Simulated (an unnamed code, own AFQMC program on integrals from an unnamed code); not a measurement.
# GeN (doublet): AFQMC on the coupled-cluster ladder at distance Ge1–N2 = 1.739 Å, cc-pVDZ

How near does AFQMC come to the top of the ladder for GeN (doublet)?

Program: unnamed code, Gaussian basis, and an in-house AFQMC program on its integrals; all values are calculated. Level of theory: cc-pVDZ, frozen cores. These are calculated values, not measurements.

To be run: PBE (unrestricted); r2SCAN (unrestricted); PBE0 (unrestricted); B3LYP (unrestricted); wB97M-V (unrestricted); B2PLYP (unrestricted); CCSD(T) on UHF; CCSDT(Q) on UHF; Phaseless AFQMC, CISD trial on UHF; Phaseless AFQMC, single-determinant trial on UHF; Free-projection AFQMC, CISD trial on UHF; Free-projection AFQMC, CISD trial on UHF; CCSD(T) on ROHF; CCSDT(Q) on ROHF; Phaseless AFQMC, CISD trial on ROHF; Phaseless AFQMC, single-determinant trial on ROHF; Free-projection AFQMC, CISD trial on ROHF; Free-projection AFQMC, CISD trial on ROHF.

8 further runs of the same task are left out: 2 for a known fault of the program, 6 that didn't finish.

### 1 What is computed

The geometry derives from a PBE0/def2-TZVP stationary point (not a proven minimum). One bond is set to the value named and the two fragments are kept rigid. No spin-orbit coupling is included. The filled d shell of Ge may be among the frozen orbitals whatever the setting's name suggests; the logs give the count.

2 atoms, charge 0, spin multiplicity 2.

Atoms are counted from 1 here; the program's logs count them from 0.

Bond lengths: Ge1–N2 1.739 Å.

### 2 PBE (unrestricted)

in.yaml

```yaml
crystal:
  periodic: [false, false, false]
  atoms:
    - {symbol: Ge, position_ang: [0.000000, 0.000000, 0.000000]}
    - {symbol: N, position_ang: [0.000000, 0.000000, 1.738805]}
basis:
  gaussian: {orbitals: cc-pVDZ}
magnetization: {spin_polarized: true, initial_magnetization: 1}
hamiltonian: {xc: {name: PBE}}
output: {orbitals: {seedname: orbitals}}
```

Started as:

```sh
> dft run in.yaml --threads 1 --pin off --events-out ev --progress --plain --max-ram 1382MiB
```

The log of the run:

```text
Functional definition: PBE
  name "PBE"
  cite "Perdew, Burke & Ernzerhof, Phys. Rev. Lett. 77, 3865 (1996) doi:10.1103/PhysRevLett.77.3865"
  parent pbe
  parameter kappa = 0.804
  parameter beta = 0.06672455060314922
  exchange = pbe_x(kappa = kappa, mu = beta*pi^2/3)
  correlation = pbe_c(beta = beta)
465 factors; integrals over basis functions are off by at most 4.8e-4 eV
mean field evaluation 1: about -57976.4801 eV, gradient 5.7e1 eV
mean field evaluation 2: about -57825.8249 eV, gradient 1.2e2 eV
mean field evaluation 4: about -57992.9092 eV, gradient 1.3e1 eV
mean field evaluation 8: about -57993.9814 eV, gradient 2.2e-1 eV
mean field evaluation 16: about -57993.9822 eV, gradient 4.7e-5 eV
mean field evaluation 32: about -57993.8458 eV, gradient 5.3e-1 eV
mean field -57993.98219098 eV, -2131.2395357856 hartree, gradient 3.3e-6 eV, S^2 0.767981; 6 other end points of the search recorded, 0 dependent functions left out
reference -57993.98221180 eV, -2131.2395365507 hartree; 20, 19 occupied and 21, 22 virtual orbitals, 465 factors
Total energy: -57993.98221180 eV, -2131.2395365507 hartree
```

Wall time 2.6 s (1 thread of Arm Neoverse V1, shared host).

From the report: ⟨S²⟩ of the determinant 0.768 (pure doublet: 0.75).

### 3 r2SCAN (unrestricted)

in.yaml: that of step 2 with these lines changed.

```diff
@@ -8,3 +8,2 @@
 magnetization: {spin_polarized: true, initial_magnetization: 1}
-hamiltonian: {xc: {name: PBE}}
-output: {orbitals: {seedname: orbitals}}
+hamiltonian: {xc: {name: r2SCAN}}
```

The command is unchanged.

The log of the run, cut to the lines that bear on the results:

```text
Functional definition: r2SCAN
  name "r2SCAN"
  cite "Furness, Kaplan, Ning, Perdew & Sun, J. Phys. Chem. Lett. 11, 8208 (2020) doi:10.1021/acs.jpclett.0c02405"
  cite "Furness, Kaplan, Ning, Perdew & Sun, J. Phys. Chem. Lett. 11, 9248 (2020) doi:10.1021/acs.jpclett.0c03077"
  parent r2scan
[...]
465 factors; integrals over basis functions are off by at most 4.8e-4 eV
[...]
mean field -58002.87780914 eV, -2131.5664437233 hartree, gradient 9.9e-6 eV, S^2 0.822572; 10 other end points of the search recorded, 0 dependent functions left out
reference -58002.87781664 eV, -2131.5664439988 hartree; 20, 19 occupied and 21, 22 virtual orbitals, 465 factors
Total energy: -58002.87781664 eV, -2131.5664439988 hartree
```

It took 15 s on 1 thread of Arm Neoverse V1, shared host.

From the report: ⟨S²⟩ of the determinant 0.823 (pure doublet: 0.75).

### 4 PBE0 (unrestricted)

in.yaml: that of step 3 with these lines changed.

```diff
@@ -8,2 +8,3 @@
 magnetization: {spin_polarized: true, initial_magnetization: 1}
-hamiltonian: {xc: {name: r2SCAN}}
+hamiltonian: {xc: {name: PBE0}}
+output: {orbitals: {seedname: orbitals}}
```

Launched as before.

The log of the run, cut to the lines that bear on the results:

```text
Functional definition: PBE0
  name "PBE0"
  cite "Adamo & Barone, J. Chem. Phys. 110, 6158 (1999) doi:10.1063/1.478522"
  cite "Perdew, Burke & Ernzerhof, Phys. Rev. Lett. 77, 3865 (1996) doi:10.1103/PhysRevLett.77.3865"
  parent pbe
[...]
465 factors; integrals over basis functions are off by at most 4.8e-4 eV
[...]
mean field -57995.03618735 eV, -2131.2782694376 hartree, gradient 2.4e-6 eV, S^2 0.781618; 6 other end points of the search recorded, 0 dependent functions left out
reference -57995.03620346 eV, -2131.2782700297 hartree; 20, 19 occupied and 21, 22 virtual orbitals, 465 factors
Total energy: -57995.03620346 eV, -2131.2782700297 hartree
```

It took 5 s on 1 thread of Arm Neoverse V1, shared host.

From the report: ⟨S²⟩ of the determinant 0.782 (pure doublet: 0.75).

### 5 B3LYP (unrestricted)

in.yaml: that of step 4 with these lines changed.

```diff
@@ -8,3 +8,2 @@
 magnetization: {spin_polarized: true, initial_magnetization: 1}
-hamiltonian: {xc: {name: PBE0}}
-output: {orbitals: {seedname: orbitals}}
+hamiltonian: {xc: {name: B3LYP}}
```

Launched as before.

The log of the run, cut to the lines that bear on the results:

```text
Functional definition: B3LYP
  name "B3LYP"
  cite "Stephens, Devlin, Chabalowski & Frisch, J. Phys. Chem. 98, 11623 (1994) doi:10.1021/j100096a001"
  cite "Becke, Phys. Rev. A 38, 3098 (1988) doi:10.1103/PhysRevA.38.3098"
  cite "Lee, Yang & Parr, Phys. Rev. B 37, 785 (1988) doi:10.1103/PhysRevB.37.785"
  cite "Vosko, Wilk & Nusair, Can. J. Phys. 58, 1200 (1980) doi:10.1139/p80-159"
[...]
465 factors; integrals over basis functions are off by at most 4.8e-4 eV
[...]
mean field -58005.27573030 eV, -2131.6545657006 hartree, gradient 5.0e-6 eV, S^2 0.778705; 6 other end points of the search recorded, 0 dependent functions left out
reference -58005.27588143 eV, -2131.6545712543 hartree; 20, 19 occupied and 21, 22 virtual orbitals, 465 factors
Total energy: -58005.27588143 eV, -2131.6545712543 hartree
```

Wall time 4.9 s (1 thread of Arm Neoverse V1, shared host).

From the report: ⟨S²⟩ of the determinant 0.779 (pure doublet: 0.75).

### 6 wB97M-V (unrestricted)

in.yaml: that of step 5 with these lines changed.

```diff
@@ -8,2 +8,3 @@
 magnetization: {spin_polarized: true, initial_magnetization: 1}
-hamiltonian: {xc: {name: B3LYP}}
+hamiltonian: {xc: {name: wB97M-V}}
+output: {orbitals: {seedname: orbitals}}
```

The command is unchanged.

The log of the run, cut to the lines that bear on the results:

```text
Functional definition: wB97M-V
  name "wB97M-V"
  cite "Mardirossian & Head-Gordon, J. Chem. Phys. 144, 214110 (2016) doi:10.1063/1.4952647"
  cite "Becke, J. Chem. Phys. 107, 8554 (1997) doi:10.1063/1.475007"
  cite "Vydrov & Van Voorhis, J. Chem. Phys. 133, 244103 (2010) doi:10.1063/1.3521275"
  # Of w^i u^j: cxij and so on, Table III.
[...]
  gx(w, u) = 1 - cx + cx01*u + cx10*w
  gss(w, u) = css00 + css04*u^4 + css10*w + css20*w^2 + css43*w^4*u^3
  gos(w, u) = cos00 + cos10*w + (cos20 + cos21*u)*w^2 + (cos60 + cos61*u)*w^6
[...]
      + integral(e_c_pw_mod_opposite_spin*gos(b97_w_opposite, b97_u_opposite)) + vv10(b, c)
465 factors; integrals over basis functions are off by at most 4.8e-4 eV
112 factors; integrals over basis functions are off by at most 6.8e-6 eV
[...]
mean field -58000.51716669 eV, -2131.4796917132 hartree, gradient 4.8e-6 eV, S^2 0.775476; 5 other end points of the search recorded, 0 dependent functions left out
reference -58000.51719278 eV, -2131.4796926721 hartree; 20, 19 occupied and 21, 22 virtual orbitals, 465 factors
Total energy: -58000.51719278 eV, -2131.4796926721 hartree
```

Run time: 20 s. Hardware: 1 thread of Arm Neoverse V1, shared host.

From the report: ⟨S²⟩ of the determinant 0.775 (pure doublet: 0.75).

### 7 B2PLYP (unrestricted)

in.yaml: that of step 6 with these lines changed.

```diff
@@ -8,3 +8,3 @@
 magnetization: {spin_polarized: true, initial_magnetization: 1}
-hamiltonian: {xc: {name: wB97M-V}}
-output: {orbitals: {seedname: orbitals}}
+hamiltonian: {xc: {name: B2PLYP}}
+correlation: {electrons: outside_noble_gas}
```

The command is unchanged.

The log of the run, cut to the lines that bear on the results:

```text
Functional definition: B2PLYP
  name "B2PLYP"
  cite "Grimme, J. Chem. Phys. 124, 034108 (2006) doi:10.1063/1.2148954"
  cite "Becke, Phys. Rev. A 38, 3098 (1988) doi:10.1103/PhysRevA.38.3098"
  cite "Lee, Yang & Parr, Phys. Rev. B 37, 785 (1988) doi:10.1103/PhysRevB.37.785"
[...]
465 factors; integrals over basis functions are off by at most 4.8e-4 eV
[...]
mean field -57989.40047049 eV, -2131.0711606631 hartree, gradient 2.0e-6 eV, S^2 0.907183; 7 other end points of the search recorded, 0 dependent functions left out
15 core orbitals not correlated: weight in the atoms' cores, before any rotation towards them, 0.996 or more for the frozen orbitals, at most 0.005 for the correlated occupied ones
reference -57989.40056860 eV, -2131.0711642687 hartree; 5, 4 occupied and 21, 22 virtual orbitals, 465 factors
second order -7.09484131 eV of doubles, -0.00000000 eV of singles
Total energy: -57991.31617575 eV, -2131.1415615331 hartree
```

Wall time 7.5 s (1 thread of Arm Neoverse V1, shared host).

From the report: ⟨S²⟩ of the determinant 0.907 (pure doublet: 0.75).

### 8 CCSD(T) on UHF

in.yaml: that of step 7 with these lines changed.

```diff
@@ -8,3 +8,2 @@
 magnetization: {spin_polarized: true, initial_magnetization: 1}
-hamiltonian: {xc: {name: B2PLYP}}
-correlation: {electrons: outside_noble_gas}
+correlation: {method: ccsd_t, electrons: outside_noble_gas, hamiltonian_folder: ham}
```

Launched as before.

The log of the run, cut to the lines that bear on the results:

```text
Functional definition: HF
  name "HF"
  cite "Fock, Z. Phys. 61, 126 (1930) doi:10.1007/BF01340294"
  parent pbe
[...]
465 factors; integrals over basis functions are off by at most 4.8e-4 eV
[...]
mean field -57952.06312265 eV, -2129.6990384382 hartree, gradient 2.8e-6 eV, S^2 1.342833; 28 other end points of the search recorded, 0 dependent functions left out
determinant -57952.06312265 eV, -2129.6990384382 hartree, with singles and doubles -57957.85305808 eV, -2129.9118146407 hartree
determinant -57951.77797521 eV, -2129.6885594629 hartree, with singles and doubles -57957.86946326 eV, -2129.9124175200 hartree
determinant -57951.58229274 eV, -2129.6813682647 hartree, with singles and doubles -57957.81444476 eV, -2129.9103956274 hartree
determinant -57950.91317374 eV, -2129.6567785952 hartree, with singles and doubles -57957.84130184 eV, -2129.9113826067 hartree
[...]
determinant -57950.91317374 eV, -2129.6567785952 hartree, with singles and doubles -57957.88725034 eV, -2129.9130711829 hartree
determinant -57950.89319217 eV, -2129.6560442860 hartree, with singles and doubles -57957.90976054 eV, -2129.9138984177 hartree
determinant -57950.85736678 eV, -2129.6547277272 hartree, with singles and doubles -57957.88992704 eV, -2129.9131695499 hartree
15 core orbitals not correlated: weight in the atoms' cores, before any rotation towards them, 0.992 or more for the frozen orbitals, at most 0.006 for the correlated occupied ones
reference -57951.77797521 eV, -2129.6885594629 hartree; 5, 4 occupied and 21, 22 virtual orbitals, 465 factors
second order -4.73370183 eV of doubles, -0.00000000 eV of singles
cycle   1  -6.13506984 eV  change    2.9e-6 eV  update   2.8e-6
perturbative correction -0.33058158 eV, -0.0121486488 hartree
WARN: the results are in doubt because among natural orbitals full CI differs from the method by -0.096 eV
Total energy: -57958.24362662 eV, -2129.9261677698 hartree
In doubt: among natural orbitals full CI differs from the method by -0.096 eV
```

Run time: 13 s. Hardware: 1 thread of Arm Neoverse V1, shared host.

From the report: ⟨S²⟩ of the determinant 1.740 (pure doublet: 0.75); correlation -6.4657 eV; T1 0.107; largest double amplitude 0.13. The determinant is far from a pure spin state, so its energy mixes those of several spin states (harmless only where they are near-degenerate, as at dissociation). Mind the lines of doubt at the end of the log.

This run also writes the integrals to the folder ham.

### 9 CCSDT(Q) on UHF

in.yaml: that of step 8 with these lines changed.

```diff
@@ -8,2 +8,2 @@
 magnetization: {spin_polarized: true, initial_magnetization: 1}
-correlation: {method: ccsd_t, electrons: outside_noble_gas, hamiltonian_folder: ham}
+correlation: {method: ccsdt_q, electrons: outside_noble_gas}
```

Same command.

The log of the run, cut to the lines that bear on the results:

```text
Functional definition: HF
  name "HF"
  cite "Fock, Z. Phys. 61, 126 (1930) doi:10.1007/BF01340294"
  parent pbe
[...]
772 factors; integrals over basis functions are off by at most 1.9e-7 eV
[...]
mean field -57952.06330271 eV, -2129.6990450553 hartree, gradient 2.6e-6 eV, S^2 1.342835; 28 other end points of the search recorded, 0 dependent functions left out
determinant -57952.06330271 eV, -2129.6990450553 hartree, with singles and doubles -57957.85323723 eV, -2129.9118212245 hartree
determinant -57951.77815112 eV, -2129.6885659277 hartree, with singles and doubles -57957.86963973 eV, -2129.9124240050 hartree
determinant -57951.58247852 eV, -2129.6813750920 hartree, with singles and doubles -57957.81462620 eV, -2129.9104022950 hartree
determinant -57950.91335453 eV, -2129.6567852389 hartree, with singles and doubles -57957.84147633 eV, -2129.9113890192 hartree
[...]
determinant -57950.91335453 eV, -2129.6567852389 hartree, with singles and doubles -57957.88742707 eV, -2129.9130776778 hartree
determinant -57950.89337505 eV, -2129.6560510069 hartree, with singles and doubles -57957.90993428 eV, -2129.9139048024 hartree
determinant -57950.85754935 eV, -2129.6547344364 hartree, with singles and doubles -57957.89009952 eV, -2129.9131758885 hartree
15 core orbitals not correlated: weight in the atoms' cores, before any rotation towards them, 0.992 or more for the frozen orbitals, at most 0.006 for the correlated occupied ones
reference -57951.77815112 eV, -2129.6885659277 hartree; 5, 4 occupied and 21, 22 virtual orbitals, 772 factors
second order -4.73370537 eV of doubles, -0.00000000 eV of singles
cycle   1  -5.11574244 eV  change   -3.8e-1 eV  update   1.4e-1
[...]
cycle  25  -6.59771761 eV  change   -7.8e-7 eV  update   9.2e-7
perturbative correction -0.08388721 eV, -0.0030827982 hartree
Total energy: -57958.45975594 eV, -2129.9341103759 hartree
```

It took 21 s on 1 thread of Arm Neoverse V1, shared host.

From the report: ⟨S²⟩ of the determinant 1.740 (pure doublet: 0.75); correlation -6.6816 eV; T1 0.123; largest double amplitude 0.17. The determinant is far from a pure spin state, so its energy mixes those of several spin states (harmless only where they are near-degenerate, as at dissociation).

### 10 Phaseless AFQMC, CISD trial on UHF

It reads the integrals that the CCSD(T) run on this determinant wrote.

Started as:

```sh
> afqmc ham --method phaseless --trial cisd --walkers 70 --populations 1 --least-time 40 --time-step 0.005 --steps-per-block 50 --equilibration-blocks 28 --max-blocks 300 --target-error 0.00036 --factor-cut 1e-05 --start spin_pure --seed 2525 --release-times 0.24,0.51,0.99,1.62,2.4 --release-step 0.03 --release-every 4 --taylor-order 6
```

The log of the run:

```text
orbitals 26  electrons 5 4  factors 190 of 465
reference energy -2129.68855946 Eh
CCSD correlation -0.22545965 Eh in 16 cycles, weight of the determinant in the CISD state 0.6909
energy of the start -2129.862930 Eh
 block  time / (1/Eh)  mean weight  energy / Eh
     1     0.250  1.0001  -2129.885104
     2     0.500  1.0009  -2129.898859
     3     0.750  1.0015  -2129.908626
     4     1.000  1.0011  -2129.916433
     5     1.250  1.0018  -2129.920334
     6     1.500  0.9988  -2129.922739
     7     1.750  1.0021  -2129.927231
     8     2.000  1.0008  -2129.928080
     9     2.250  0.9996  -2129.924777
    10     2.500  0.9992  -2129.931945
    17     4.250  0.9982  -2129.934065
    25     6.250  0.9990  -2129.951637
    33     8.250  0.9964  -2129.924152
    41    10.250  1.0012  -2129.936591
    49    12.250  0.9996  -2129.929375
    57    14.250  0.9995  -2129.929531
    65    16.250  0.9976  -2129.919484
    73    18.250  0.9994  -2129.942816
    81    20.250  1.0008  -2129.931943
    89    22.250  1.0018  -2129.927979
    97    24.250  1.0004  -2129.925724
   105    26.250  1.0019  -2129.939354
   113    28.250  1.0019  -2129.935537
   121    30.250  1.0017  -2129.927166
   129    32.250  1.0023  -2129.924557
   137    34.250  1.0004  -2129.923199
   145    36.250  0.9987  -2129.919940
   153    38.250  1.0002  -2129.929317
   161    40.250  1.0000  -2129.938082
   169    42.250  0.9992  -2129.917512
   177    44.250  1.0009  -2129.917941
   185    46.250  0.9998  -2129.941848
   193    48.250  0.9999  -2129.923438
   201    50.250  1.0010  -2129.917115
   209    52.250  1.0001  -2129.933556
   217    54.250  0.9995  -2129.919073
   225    56.250  0.9984  -2129.937728
   233    58.250  1.0001  -2129.922958
   241    60.250  1.0025  -2129.941211
   249    62.250  1.0011  -2129.917639
   257    64.250  1.0015  -2129.915287
   265    66.250  1.0001  -2129.933800
   273    68.250  0.9999  -2129.949837
   281    70.250  1.0005  -2129.930303
   289    72.250  1.0011  -2129.931623
   297    74.250  1.0010  -2129.934133
   305    76.250  0.9963  -2129.945475
   313    78.250  1.0013  -2129.931114
   321    80.250  1.0006  -2129.944571
blocks merged  error / Eh  count
     1  0.000559  300
     2  0.000681  150
     4  0.000771  75
     8  0.000818  37
    16  0.000746  18
    32  0.000710  9
released: time / (1/Eh)  energy / Eh  error  mean overlap
  0.24  -2129.931072  0.000931  0.9974
  0.51  -2129.931144  0.000978  0.9938
  0.99  -2129.931026  0.001271  1.0030
  1.62  -2129.932548  0.001529  0.9989
  2.40  -2129.934500  0.001589  0.9934
energy -2129.931345 +/- 0.000818 Eh
```

Hardware: 1 thread of Arm Neoverse V1, shared host.

Energy -57958.3845 ± 0.0223 eV. Caveats: constraint bias not in the error; error above the target; large difference.

### 11 Phaseless AFQMC, single-determinant trial on UHF

It reads the integrals that the CCSD(T) run on this determinant wrote.

Started as:

```sh
> afqmc ham --method phaseless --trial hf --walkers 140 --populations 1 --least-time 40 --time-step 0.005 --steps-per-block 20 --equilibration-blocks 112 --max-blocks 600 --target-error 0.00108 --factor-cut 1e-05 --start spin_pure --seed 8399 --taylor-order 6
```

The log of the run:

```text
orbitals 26  electrons 5 4  factors 190 of 465
reference energy -2129.68855946 Eh
CCSD correlation -0.22545965 Eh in 16 cycles, weight of the determinant in the CISD state 0.6909
energy of the start -2129.709407 Eh
 block  time / (1/Eh)  mean weight  energy / Eh
     1     0.100  0.9995  -2129.753800
     2     0.200  1.0009  -2129.789818
     3     0.300  1.0026  -2129.808890
     4     0.400  1.0004  -2129.823869
     5     0.500  1.0020  -2129.845488
     6     0.600  1.0011  -2129.868409
     7     0.700  1.0012  -2129.889995
     8     0.800  1.0014  -2129.889963
     9     0.900  1.0010  -2129.890334
    10     1.000  0.9995  -2129.884335
    18     1.800  0.9993  -2129.899286
    35     3.500  0.9979  -2129.889935
    52     5.200  1.0018  -2129.905587
    69     6.900  0.9995  -2129.942478
    86     8.600  1.0006  -2129.931126
   103    10.300  0.9990  -2129.970608
   120    12.000  0.9997  -2129.888215
   137    13.700  0.9983  -2129.909838
   154    15.400  0.9997  -2129.911531
   171    17.100  1.0001  -2129.960124
   188    18.800  1.0001  -2129.899840
   205    20.500  1.0013  -2129.912293
   222    22.200  0.9996  -2129.941120
   239    23.900  1.0004  -2129.905636
   256    25.600  0.9982  -2129.928310
   273    27.300  0.9983  -2129.900874
   290    29.000  0.9980  -2129.940354
   307    30.700  1.0007  -2129.933464
   324    32.400  0.9997  -2129.911162
   341    34.100  1.0009  -2129.914110
   358    35.800  1.0010  -2129.899191
   375    37.500  0.9987  -2129.905431
   392    39.200  0.9997  -2129.939256
   409    40.900  0.9993  -2129.917774
   426    42.600  1.0017  -2129.928439
   443    44.300  1.0008  -2129.946497
   460    46.000  1.0001  -2129.923873
   477    47.700  1.0007  -2129.936152
   494    49.400  0.9975  -2129.933439
   511    51.100  0.9996  -2129.945173
   528    52.800  0.9978  -2129.931704
   545    54.500  1.0006  -2129.919294
   562    56.200  1.0005  -2129.911747
   579    57.900  0.9996  -2129.920068
   596    59.600  0.9999  -2129.945675
   613    61.300  1.0015  -2129.887547
   630    63.000  1.0014  -2129.943127
   647    64.700  1.0003  -2129.914893
   664    66.400  0.9988  -2129.924930
   681    68.100  0.9992  -2129.913276
   698    69.800  0.9987  -2129.934264
blocks merged  error / Eh  count
     1  0.000972  600
     2  0.001299  300
     4  0.001704  150
     8  0.002180  75
    16  0.002585  37
    32  0.002802  18
    64  0.003245  9
energy -2129.925693 +/- 0.002802 Eh
```

Energy -57958.2307 ± 0.0762 eV. Caveats: constraint bias not in the error; error above the target; large difference.

[end of part 1 of 2]
